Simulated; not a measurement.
# SbH₄ (doublet): one geometry, many settings

Aim: run SbH₄ (doublet) at one geometry under a spread of methods and options, and see what each costs and gives.

The runs use an electronic-structure code, Gaussian basis; the settings change from run to run.

18 further runs of the same task are left out: 1 for a known fault of the program, 6 that didn't finish, 11 set aside as unsound or not needed. Runs told in other sessions of the task aren't counted.

### Step 1. The system

The geometry is a PBE0/def2-TZVPD stationary point (not a proven minimum) of the parent state, kept for this charge and spin. No spin-orbit coupling is included. Elements past krypton take def2 core potentials.

5 atoms, charge 0, spin multiplicity 2.

Atoms are counted from 1 here; the program's logs count them from 0.

Bond lengths: Sb1–H2 1.976 Å, Sb1–H3 1.717 Å, Sb1–H4 1.717 Å, Sb1–H5 1.976 Å. Angles: H2–Sb1–H3 83.5°, H2–Sb1–H4 83.5°, H2–Sb1–H5 159.5°, H3–Sb1–H4 101.0°, H3–Sb1–H5 83.5°, H4–Sb1–H5 83.5°.

### Step 2. BCCD(T)/def2-SVPD

in.yaml

```yaml
crystal:
  periodic: [false, false, false]
  atoms:
    - {symbol: Sb, position_ang: [0.023149, 0.000000, 0.000000]}
    - {symbol: H, position_ang: [-0.329309, 0.000001, -1.944760]}
    - {symbol: H, position_ang: [-1.068877, 1.324629, 0.000001]}
    - {symbol: H, position_ang: [-1.068877, -1.324629, -0.000001]}
    - {symbol: H, position_ang: [-0.329309, -0.000001, 1.944760]}
basis:
  gaussian: {orbitals: def2-SVPD}
magnetization: {spin_polarized: true, initial_magnetization: 1}
hamiltonian: {xc: {name: PBE0}}
correlation: {method: bccd_t, electrons: outside_noble_gas}
```

Command:

```
$ dft run in.yaml --threads 1 --pin off --events-out ev --progress --plain --max-ram 2393MiB
```

The log of the run:

```text
Functional definition: PBE0
  name "PBE0"
  cite "Adamo & Barone, J. Chem. Phys. 110, 6158 (1999) doi:10.1063/1.478522"
  cite "Perdew, Burke & Ernzerhof, Phys. Rev. Lett. 77, 3865 (1996) doi:10.1103/PhysRevLett.77.3865"
  parent pbe
  parameter a = 0.25
  parameter kappa = 0.804
  parameter beta = 0.06672455060314922
  exchange = (1 - a)*pbe_x(kappa = kappa, mu = beta*pi^2/3) + a*exact_x
  correlation = pbe_c(beta = beta)
731 factors; integrals over basis functions are off by at most 4.0e-4 eV
mean field evaluation 1: about -6598.9731 eV, gradient 5.1e0 eV
mean field evaluation 2: about -6598.9789 eV, gradient 5.1e0 eV
mean field evaluation 4: about -6599.2915 eV, gradient 7.9e-1 eV
mean field evaluation 8: about -6599.3062 eV, gradient 2.3e-2 eV
mean field evaluation 16: about -6599.3062 eV, gradient 1.8e-5 eV
mean field -6599.30621746 eV, -242.5200303211 hartree, gradient 1.2e-6 eV, S^2 0.779732; 0 other end points of the search recorded, 0 dependent functions left out
9 core orbitals not correlated: weight in the atoms' cores, before any rotation towards them, 0.999 or more for the frozen orbitals, at most 0.000 for the correlated occupied ones
reference -6569.73944898 eV, -241.4334716205 hartree; 5, 4 occupied and 50, 51 virtual orbitals, 731 factors
second order -3.65392493 eV of doubles, -0.21526865 eV of singles
cycle   1  -4.36726216 eV  change   -5.0e-1 eV  update   6.3e-2
cycle   2  -4.57920316 eV  change   -2.1e-1 eV  update   2.6e-2
cycle   3  -4.61563979 eV  change   -3.6e-2 eV  update   1.1e-2
cycle   4  -4.62290711 eV  change   -7.3e-3 eV  update   5.9e-3
cycle   5  -4.62342988 eV  change   -5.2e-4 eV  update   1.9e-3
cycle   6  -4.62350609 eV  change   -7.6e-5 eV  update   7.2e-4
cycle   7  -4.62375009 eV  change   -2.4e-4 eV  update   3.8e-4
cycle   8  -4.62376310 eV  change   -1.3e-5 eV  update   2.0e-4
cycle   9  -4.62375113 eV  change    1.2e-5 eV  update   8.1e-5
cycle  10  -4.62376257 eV  change   -1.1e-5 eV  update   2.3e-5
cycle  11  -4.62376164 eV  change    9.3e-7 eV  update   8.7e-6
perturbative correction -0.13888439 eV, -0.0051039071 hartree
Total energy: -6574.50209501 eV, -241.6084956339 hartree
```

Wall time 4.2 s (1 thread of Arm Neoverse V1, shared host); peak memory 0.26 GiB.

From the report: ⟨S²⟩ of the determinant 0.780 (pure doublet: 0.75); correlation -4.7626 eV; largest double amplitude 0.09.

### Step 3. BCCD(T) on ROHF/def2-SVP

Edit in.yaml of step 2 so:

```diff
@@ -9,5 +9,5 @@
 basis:
-  gaussian: {orbitals: def2-SVPD}
-magnetization: {spin_polarized: true, initial_magnetization: 1}
-hamiltonian: {xc: {name: PBE0}}
-correlation: {method: bccd_t, electrons: outside_noble_gas}
+  gaussian: {orbitals: def2-SVP}
+magnetization: {spin_polarized: false, initial_magnetization: 1}
+correlation: {method: bccd_t, electrons: valence, diis_vectors: 12}
+output: {forces: true}
```

Same command.

The log of the run:

```text
Functional definition: HF
  name "HF"
  cite "Fock, Z. Phys. 61, 126 (1930) doi:10.1007/BF01340294"
  parent pbe
  exchange = exact_x
  correlation = 0
538 factors; integrals over basis functions are off by at most 6.6e-4 eV
mean field evaluation 1: about -6569.1577 eV, gradient 7.6e0 eV
mean field evaluation 2: about -6569.2197 eV, gradient 7.6e0 eV
mean field evaluation 4: about -6569.5850 eV, gradient 7.5e-1 eV
mean field evaluation 8: about -6569.5865 eV, gradient 1.1e-3 eV
mean field evaluation 16: about -6569.5924 eV, gradient 2.7e-1 eV
mean field evaluation 32: about -6569.5163 eV, gradient 7.4e-1 eV
mean field evaluation 64: about -6569.5615 eV, gradient 7.8e-1 eV
mean field evaluation 96: about -6565.1736 eV, gradient 4.0e0 eV
mean field evaluation 128: about -6566.5991 eV, gradient 9.4e-1 eV
mean field -6569.60107768 eV, -241.4283865693 hartree, gradient 2.6e-6 eV, S^2 0.750000; 6 other end points of the search recorded, 0 dependent functions left out
determinant -6569.60107768 eV, -241.4283865693 hartree, with singles and doubles -6574.77803148 eV, -241.6186361121 hartree
determinant -6569.58653660 eV, -241.4278521945 hartree, with singles and doubles -6574.78322189 eV, -241.6188268562 hartree
determinant -6566.58281340 eV, -241.3174674027 hartree, with singles and doubles -6571.77548639 eV, -241.5082946156 hartree
determinant -6569.60107768 eV, -241.4283865693 hartree, with singles and doubles -6574.77898409 eV, -241.6186711200 hartree
determinant -6569.58653660 eV, -241.4278521945 hartree, with singles and doubles -6574.78325708 eV, -241.6188281496 hartree
mean field evaluation 160: about -6569.5865 eV, gradient 1.3e-6 eV
4 core orbitals not correlated: weight in the atoms' cores, before any rotation towards them, 1.000 or more for the frozen orbitals, at most 0.000 for the correlated occupied ones
reference -6569.58653660 eV, -241.4278521945 hartree; 10, 9 occupied and 32, 33 virtual orbitals, 538 factors
second order -4.13387363 eV of doubles, -0.20921049 eV of singles
cycle   1  -5.20555224 eV  change   -8.8e-3 eV  update   8.1e-3
cycle   2  -5.20327818 eV  change    2.3e-3 eV  update   3.7e-3
cycle   3  -5.19999317 eV  change    3.3e-3 eV  update   2.1e-3
cycle   4  -5.19898334 eV  change    1.0e-3 eV  update   7.8e-4
cycle   5  -5.19866929 eV  change    3.1e-4 eV  update   2.9e-4
cycle   6  -5.19857750 eV  change    9.2e-5 eV  update   1.5e-4
cycle   7  -5.19863860 eV  change   -6.1e-5 eV  update   7.4e-5
cycle   8  -5.19865223 eV  change   -1.4e-5 eV  update   2.9e-5
cycle   9  -5.19865740 eV  change   -5.2e-6 eV  update   7.0e-6
cycle  10  -5.19865780 eV  change   -4.0e-7 eV  update   2.3e-6
perturbative correction -0.14036153 eV, -0.0051581913 hartree
the calculation of the forces begins
Total energy: -6574.92555594 eV, -241.6240575363 hartree
Atom 0 at     0.023149     0.000000     0.000000 Å, force    -0.762336     0.000000     0.000000 eV/Å
Atom 1 at    -0.329309     0.000001    -1.944760 Å, force     0.518255     0.000000     0.685830 eV/Å
Atom 2 at    -1.068877     1.324629     0.000001 Å, force    -0.137087    -0.264802    -0.000000 eV/Å
Atom 3 at    -1.068877    -1.324629    -0.000001 Å, force    -0.137087     0.264802    -0.000000 eV/Å
Atom 4 at    -0.329309    -0.000001     1.944760 Å, force     0.518255    -0.000000    -0.685830 eV/Å
Dipole moment:     0.072859     0.000000     0.000000 e Å
```

It took 13 s on 1 thread of Arm Neoverse V1, shared host; peak memory 0.25 GiB.

From the report: correlation -5.3390 eV; largest double amplitude 0.11.

### Step 4. CCSD/def2-SVP

Edit in.yaml of step 3 so:

```diff
@@ -11,3 +11,3 @@
 magnetization: {spin_polarized: false, initial_magnetization: 1}
-correlation: {method: bccd_t, electrons: valence, diis_vectors: 12}
-output: {forces: true}
+hamiltonian: {xc: {name: B3LYP}}
+correlation: {method: ccsd, electrons: all, diis_vectors: 4}
```

Same command.

The log of the run:

```text
Functional definition: B3LYP
  name "B3LYP"
  cite "Stephens, Devlin, Chabalowski & Frisch, J. Phys. Chem. 98, 11623 (1994) doi:10.1021/j100096a001"
  cite "Becke, Phys. Rev. A 38, 3098 (1988) doi:10.1103/PhysRevA.38.3098"
  cite "Lee, Yang & Parr, Phys. Rev. B 37, 785 (1988) doi:10.1103/PhysRevB.37.785"
  cite "Vosko, Wilk & Nusair, Can. J. Phys. 58, 1200 (1980) doi:10.1139/p80-159"
  parameter a0 = 0.2
  parameter ax = 0.72
  parameter ac = 0.81
  exchange = (1 - a0 - ax)*slater_x + ax*b88_x + a0*exact_x
  correlation = (1 - ac)*vwn_rpa_c + ac*lyp_c
538 factors; integrals over basis functions are off by at most 6.6e-4 eV
mean field evaluation 1: about -6601.2510 eV, gradient 7.9e0 eV
mean field evaluation 2: about -6601.2850 eV, gradient 7.8e0 eV
mean field evaluation 4: about -6601.5989 eV, gradient 8.3e-1 eV
mean field evaluation 8: about -6601.6025 eV, gradient 7.7e-2 eV
mean field evaluation 16: about -6601.6025 eV, gradient 3.4e-5 eV
mean field -6601.60253217 eV, -242.6044183304 hartree, gradient 3.3e-6 eV, S^2 0.750000; 0 other end points of the search recorded, 0 dependent functions left out
reference -6569.27954199 eV, -241.4165703504 hartree; 14, 13 occupied and 32, 33 virtual orbitals, 538 factors
second order -4.79796874 eV of doubles, -0.47352593 eV of singles
cycle   1  -5.63371102 eV  change   -3.5e-1 eV  update   6.6e-2
cycle   2  -5.86428505 eV  change   -2.3e-1 eV  update   2.5e-2
cycle   3  -5.89585018 eV  change   -3.2e-2 eV  update   8.0e-3
cycle   4  -5.89675106 eV  change   -9.0e-4 eV  update   2.3e-3
cycle   5  -5.89670881 eV  change    4.2e-5 eV  update   8.6e-4
cycle   6  -5.89627996 eV  change    4.3e-4 eV  update   3.3e-4
cycle   7  -5.89650539 eV  change   -2.3e-4 eV  update   1.3e-4
cycle   8  -5.89648936 eV  change    1.6e-5 eV  update   4.5e-5
cycle   9  -5.89652176 eV  change   -3.2e-5 eV  update   1.3e-5
Total energy: -6575.17606375 eV, -241.6332635285 hartree
```

It took 2.7 s on 1 thread of Arm Neoverse V1, shared host.

From the report: correlation -5.8965 eV; T1 0.020; largest double amplitude 0.12. The orbitals are Kohn-Sham ones, so correlation energy and T1 don't compare with those on Hartree-Fock orbitals.

### Step 5. CCSD on UHF/def2-mTZVP

Edit in.yaml of step 4 so:

```diff
@@ -9,5 +9,5 @@
 basis:
-  gaussian: {orbitals: def2-SVP}
-magnetization: {spin_polarized: false, initial_magnetization: 1}
-hamiltonian: {xc: {name: B3LYP}}
-correlation: {method: ccsd, electrons: all, diis_vectors: 4}
+  gaussian: {orbitals: def2-mTZVP}
+magnetization: {spin_polarized: true, initial_magnetization: 1}
+correlation: {method: ccsd, electrons: all}
+output: {forces: true}
```

Launched as before.

The log of the run:

```text
Functional definition: HF
  name "HF"
  cite "Fock, Z. Phys. 61, 126 (1930) doi:10.1007/BF01340294"
  parent pbe
  exchange = exact_x
  correlation = 0
560 factors; integrals over basis functions are off by at most 2.3e-4 eV
mean field evaluation 1: about -6569.1030 eV, gradient 7.1e0 eV
mean field evaluation 2: about -6569.1042 eV, gradient 7.1e0 eV
mean field evaluation 4: about -6569.9889 eV, gradient 1.8e0 eV
mean field evaluation 8: about -6570.0629 eV, gradient 1.5e-3 eV
mean field evaluation 16: about -6569.9870 eV, gradient 1.8e0 eV
mean field evaluation 32: about -6566.7968 eV, gradient 8.8e-3 eV
mean field -6570.06287248 eV, -241.4453572150 hartree, gradient 1.5e-6 eV, S^2 0.878158; 1 other end points of the search recorded, 0 dependent functions left out
determinant -6570.06287248 eV, -241.4453572150 hartree, with singles and doubles -6576.01524634 eV, -241.6641029199 hartree
determinant -6566.79678864 eV, -241.3253308479 hartree, with singles and doubles -6572.91963720 eV, -241.5503413822 hartree
reference -6570.06287248 eV, -241.4453572150 hartree; 14, 13 occupied and 34, 35 virtual orbitals, 560 factors
second order -5.10457152 eV of doubles, -0.00000000 eV of singles
cycle   1  -5.93226476 eV  change   -1.4e-1 eV  update   1.7e-2
cycle   2  -5.94239322 eV  change   -1.0e-2 eV  update   5.4e-3
cycle   3  -5.94571933 eV  change   -3.3e-3 eV  update   1.9e-3
cycle   4  -5.94641293 eV  change   -6.9e-4 eV  update   5.6e-4
cycle   5  -5.94651808 eV  change   -1.1e-4 eV  update   2.1e-4
cycle   6  -5.94667358 eV  change   -1.6e-4 eV  update   8.2e-5
cycle   7  -5.94673171 eV  change   -5.8e-5 eV  update   3.1e-5
cycle   8  -5.94674743 eV  change   -1.6e-5 eV  update   1.4e-5
cycle   9  -5.94674272 eV  change    4.7e-6 eV  update   6.0e-6
cycle  10  -5.94674061 eV  change    2.1e-6 eV  update   2.9e-6
cycle  11  -5.94673969 eV  change    9.2e-7 eV  update   1.4e-6
cycle  12  -5.94673949 eV  change    2.0e-7 eV  update   4.3e-7
the calculation of the forces begins
Total energy: -6576.00961197 eV, -241.6638958604 hartree
Atom 0 at     0.023149     0.000000     0.000000 Å, force    -0.202235     0.000000     0.000000 eV/Å
Atom 1 at    -0.329309     0.000001    -1.944760 Å, force     0.397499    -0.000000     0.400595 eV/Å
Atom 2 at    -1.068877     1.324629     0.000001 Å, force    -0.296382    -0.099665    -0.000000 eV/Å
Atom 3 at    -1.068877    -1.324629    -0.000001 Å, force    -0.296382     0.099665    -0.000000 eV/Å
Atom 4 at    -0.329309    -0.000001     1.944760 Å, force     0.397499    -0.000000    -0.400595 eV/Å
Dipole moment:     0.060119     0.000000    -0.000000 e Å
```

Wall time 13 s (1 thread of Arm Neoverse V1, shared host).

From the report: ⟨S²⟩ of the determinant 0.878 (pure doublet: 0.75); correlation -5.9467 eV; T1 0.017; largest double amplitude 0.09.

### Step 6. CISD/def2-SVPD

Edit in.yaml of step 5 so:

```diff
@@ -9,5 +9,5 @@
 basis:
-  gaussian: {orbitals: def2-mTZVP}
-magnetization: {spin_polarized: true, initial_magnetization: 1}
-correlation: {method: ccsd, electrons: all}
+  gaussian: {orbitals: def2-SVPD, fitting: {mean_field: def2-universal-jkfit}}
+magnetization: {spin_polarized: false, initial_magnetization: 1}
+correlation: {active_space: {ras: {orbitals: [9, 1, 50], electrons: 19, max_holes: 2, max_particles: 2}, fixed_orbitals: true}}
 output: {forces: true}
```

The command is unchanged.

The log of the run:

```text
Functional definition: HF
  name "HF"
  cite "Fock, Z. Phys. 61, 126 (1930) doi:10.1007/BF01340294"
  parent pbe
  exchange = exact_x
  correlation = 0
290 factors; integrals over basis functions are off by at most 4.6e-1 eV
mean field evaluation 1: about -6569.2189 eV, gradient 7.7e0 eV
mean field evaluation 2: about -6569.5746 eV, gradient 2.2e0 eV
mean field evaluation 4: about -6569.6072 eV, gradient 1.4e-1 eV
mean field evaluation 8: about -6569.5951 eV, gradient 1.1e0 eV
mean field evaluation 16: about -6569.6227 eV, gradient 1.1e-6 eV
mean field -6569.62270292 eV, -241.4291812821 hartree, gradient 1.1e-6 eV, S^2 0.750000; 4 other end points of the search recorded, 0 dependent functions left out
reference -6569.62270292 eV, -241.4291812821 hartree; 14, 13 occupied and 50, 51 virtual orbitals, 290 factors
state -6574.63517601 eV, -241.6133862705 hartree
the calculation of the forces begins
WARN: the results are in doubt because the forces break the atoms' symmetry
Total energy: -6574.63517601 eV, -241.6133862705 hartree
Atom 0 at     0.023149     0.000000     0.000000 Å, force    -1.543954     0.000000    -0.983469 eV/Å
Atom 1 at    -0.329309     0.000001    -1.944760 Å, force     0.942254    -0.000000     1.592131 eV/Å
Atom 2 at    -1.068877     1.324629     0.000001 Å, force    -0.040783    -0.315826     0.106168 eV/Å
Atom 3 at    -1.068877    -1.324629    -0.000001 Å, force    -0.040783     0.315826     0.106168 eV/Å
Atom 4 at    -0.329309    -0.000001     1.944760 Å, force     0.683266    -0.000000    -0.820999 eV/Å
Dipole moment:     0.133831    -0.000000     0.073400 e Å
In doubt: the forces break the atoms' symmetry
```

Run time: 43 s. Hardware: 1 thread of Arm Neoverse V1, shared host; peak memory 0.59 GiB.

From the report: 262,104 determinants. The program marks this result as in doubt; its last lines say why.

### Step 7. CISD/def2-SVPD

Edit in.yaml of step 6 so:

```diff
@@ -9,5 +9,6 @@
 basis:
-  gaussian: {orbitals: def2-SVPD, fitting: {mean_field: def2-universal-jkfit}}
+  gaussian: {orbitals: def2-SVPD}
 magnetization: {spin_polarized: false, initial_magnetization: 1}
-correlation: {active_space: {ras: {orbitals: [9, 1, 50], electrons: 19, max_holes: 2, max_particles: 2}, fixed_orbitals: true}}
+correlation: {active_space: {ras: {orbitals: [4, 1, 50], electrons: 9, max_holes: 2, max_particles: 2}, fixed_orbitals: true}}
+scf: {lower_state_search: off}
 output: {forces: true}
```

Launched as before.

The log of the run:

```text
Functional definition: HF
  name "HF"
  cite "Fock, Z. Phys. 61, 126 (1930) doi:10.1007/BF01340294"
  parent pbe
  exchange = exact_x
  correlation = 0
these checks for a lower state are left out or cut short: starts, cluster_reference, orbital_swaps, neighbouring_geometries, increment
731 factors; integrals over basis functions are off by at most 4.0e-4 eV
mean field evaluation 1: about -6569.1990 eV, gradient 7.7e0 eV
mean field evaluation 2: about -6569.2143 eV, gradient 7.7e0 eV
mean field evaluation 4: about -6569.6031 eV, gradient 8.5e-1 eV
mean field evaluation 8: about -6569.6064 eV, gradient 1.1e-3 eV
mean field evaluation 16: about -6569.6121 eV, gradient 2.6e-1 eV
mean field -6569.62172322 eV, -241.4291452790 hartree, gradient 1.7e-6 eV, S^2 0.750000; 1 other end points of the search recorded, 0 dependent functions left out
reference -6569.62172322 eV, -241.4291452790 hartree; 14, 13 occupied and 50, 51 virtual orbitals, 731 factors
state -6574.03849890 eV, -241.5914587911 hartree
the calculation of the forces begins
mean field evaluation 32: about -6569.6217 eV, gradient 1.7e-6 eV
WARN: the results are in doubt because the forces break the atoms' symmetry
Total energy: -6574.03849890 eV, -241.5914587911 hartree
Atom 0 at     0.023149     0.000000     0.000000 Å, force    -1.352334     0.000000    -0.907734 eV/Å
Atom 1 at    -0.329309     0.000001    -1.944760 Å, force     0.905069     0.000000     1.470477 eV/Å
Atom 2 at    -1.068877     1.324629     0.000001 Å, force    -0.109549    -0.224530     0.097548 eV/Å
Atom 3 at    -1.068877    -1.324629    -0.000001 Å, force    -0.109549     0.224530     0.097548 eV/Å
Atom 4 at    -0.329309    -0.000001     1.944760 Å, force     0.666363    -0.000000    -0.757839 eV/Å
Dipole moment:     0.135556    -0.000000     0.065617 e Å
In doubt: the forces break the atoms' symmetry
Checks for a lower state left out: starts, cluster_reference, orbital_swaps, neighbouring_geometries, increment
```

It took 8 s on 1 thread of Arm Neoverse V1, shared host; peak memory 0.42 GiB.

From the report: 53,863 determinants. The program marks this result as in doubt; its last lines say why.

### Step 8. CCSD on ROHF/def2-SVPD

Edit in.yaml of step 7 so:

```diff
@@ -11,4 +11,3 @@
 magnetization: {spin_polarized: false, initial_magnetization: 1}
-correlation: {active_space: {ras: {orbitals: [4, 1, 50], electrons: 9, max_holes: 2, max_particles: 2}, fixed_orbitals: true}}
-scf: {lower_state_search: off}
-output: {forces: true}
+correlation: {method: ccsd, electrons: outside_noble_gas}
+scf: {omitted_lower_state_checks: [cluster_reference]}
```

Same command.

The log of the run:

```text
Functional definition: HF
  name "HF"
  cite "Fock, Z. Phys. 61, 126 (1930) doi:10.1007/BF01340294"
  parent pbe
  exchange = exact_x
  correlation = 0
these checks for a lower state are left out or cut short: cluster_reference
731 factors; integrals over basis functions are off by at most 4.0e-4 eV
mean field evaluation 1: about -6569.1990 eV, gradient 7.7e0 eV
mean field evaluation 2: about -6569.2143 eV, gradient 7.7e0 eV
mean field evaluation 4: about -6569.6031 eV, gradient 8.5e-1 eV
mean field evaluation 8: about -6569.6064 eV, gradient 1.1e-3 eV
mean field evaluation 16: about -6569.6121 eV, gradient 2.6e-1 eV
mean field evaluation 32: about -6569.5844 eV, gradient 3.5e-1 eV
mean field -6569.62172322 eV, -241.4291452790 hartree, gradient 1.7e-6 eV, S^2 0.750000; 4 other end points of the search recorded, 0 dependent functions left out
9 core orbitals not correlated: weight in the atoms' cores, before any rotation towards them, 1.000 or more for the frozen orbitals, at most 0.000 for the correlated occupied ones
reference -6569.62172322 eV, -241.4291452790 hartree; 5, 4 occupied and 50, 51 virtual orbitals, 731 factors
second order -3.61881967 eV of doubles, -0.16359198 eV of singles
cycle   1  -4.41151313 eV  change   -6.2e-1 eV  update   8.5e-2
cycle   2  -4.72979924 eV  change   -3.2e-1 eV  update   4.4e-2
cycle   3  -4.78373785 eV  change   -5.4e-2 eV  update   2.5e-2
cycle   4  -4.80179777 eV  change   -1.8e-2 eV  update   1.4e-2
cycle   5  -4.80540334 eV  change   -3.6e-3 eV  update   4.9e-3
cycle   6  -4.80544096 eV  change   -3.8e-5 eV  update   1.3e-3
cycle   7  -4.80638206 eV  change   -9.4e-4 eV  update   5.0e-4
cycle   8  -4.80640318 eV  change   -2.1e-5 eV  update   1.9e-4
cycle   9  -4.80641825 eV  change   -1.5e-5 eV  update   8.6e-5
cycle  10  -4.80643013 eV  change   -1.2e-5 eV  update   4.5e-5
cycle  11  -4.80643701 eV  change   -6.9e-6 eV  update   2.3e-5
cycle  12  -4.80643145 eV  change    5.6e-6 eV  update   1.0e-5
cycle  13  -4.80642397 eV  change    7.5e-6 eV  update   3.6e-6
Total energy: -6574.42814720 eV, -241.6057781021 hartree
Checks for a lower state left out: cluster_reference
```

Run time: 2.3 s. Hardware: 1 thread of Arm Neoverse V1, shared host.

From the report: correlation -4.8064 eV; T1 0.058; largest double amplitude 0.10.

(Part 1 of 2 ends here.)
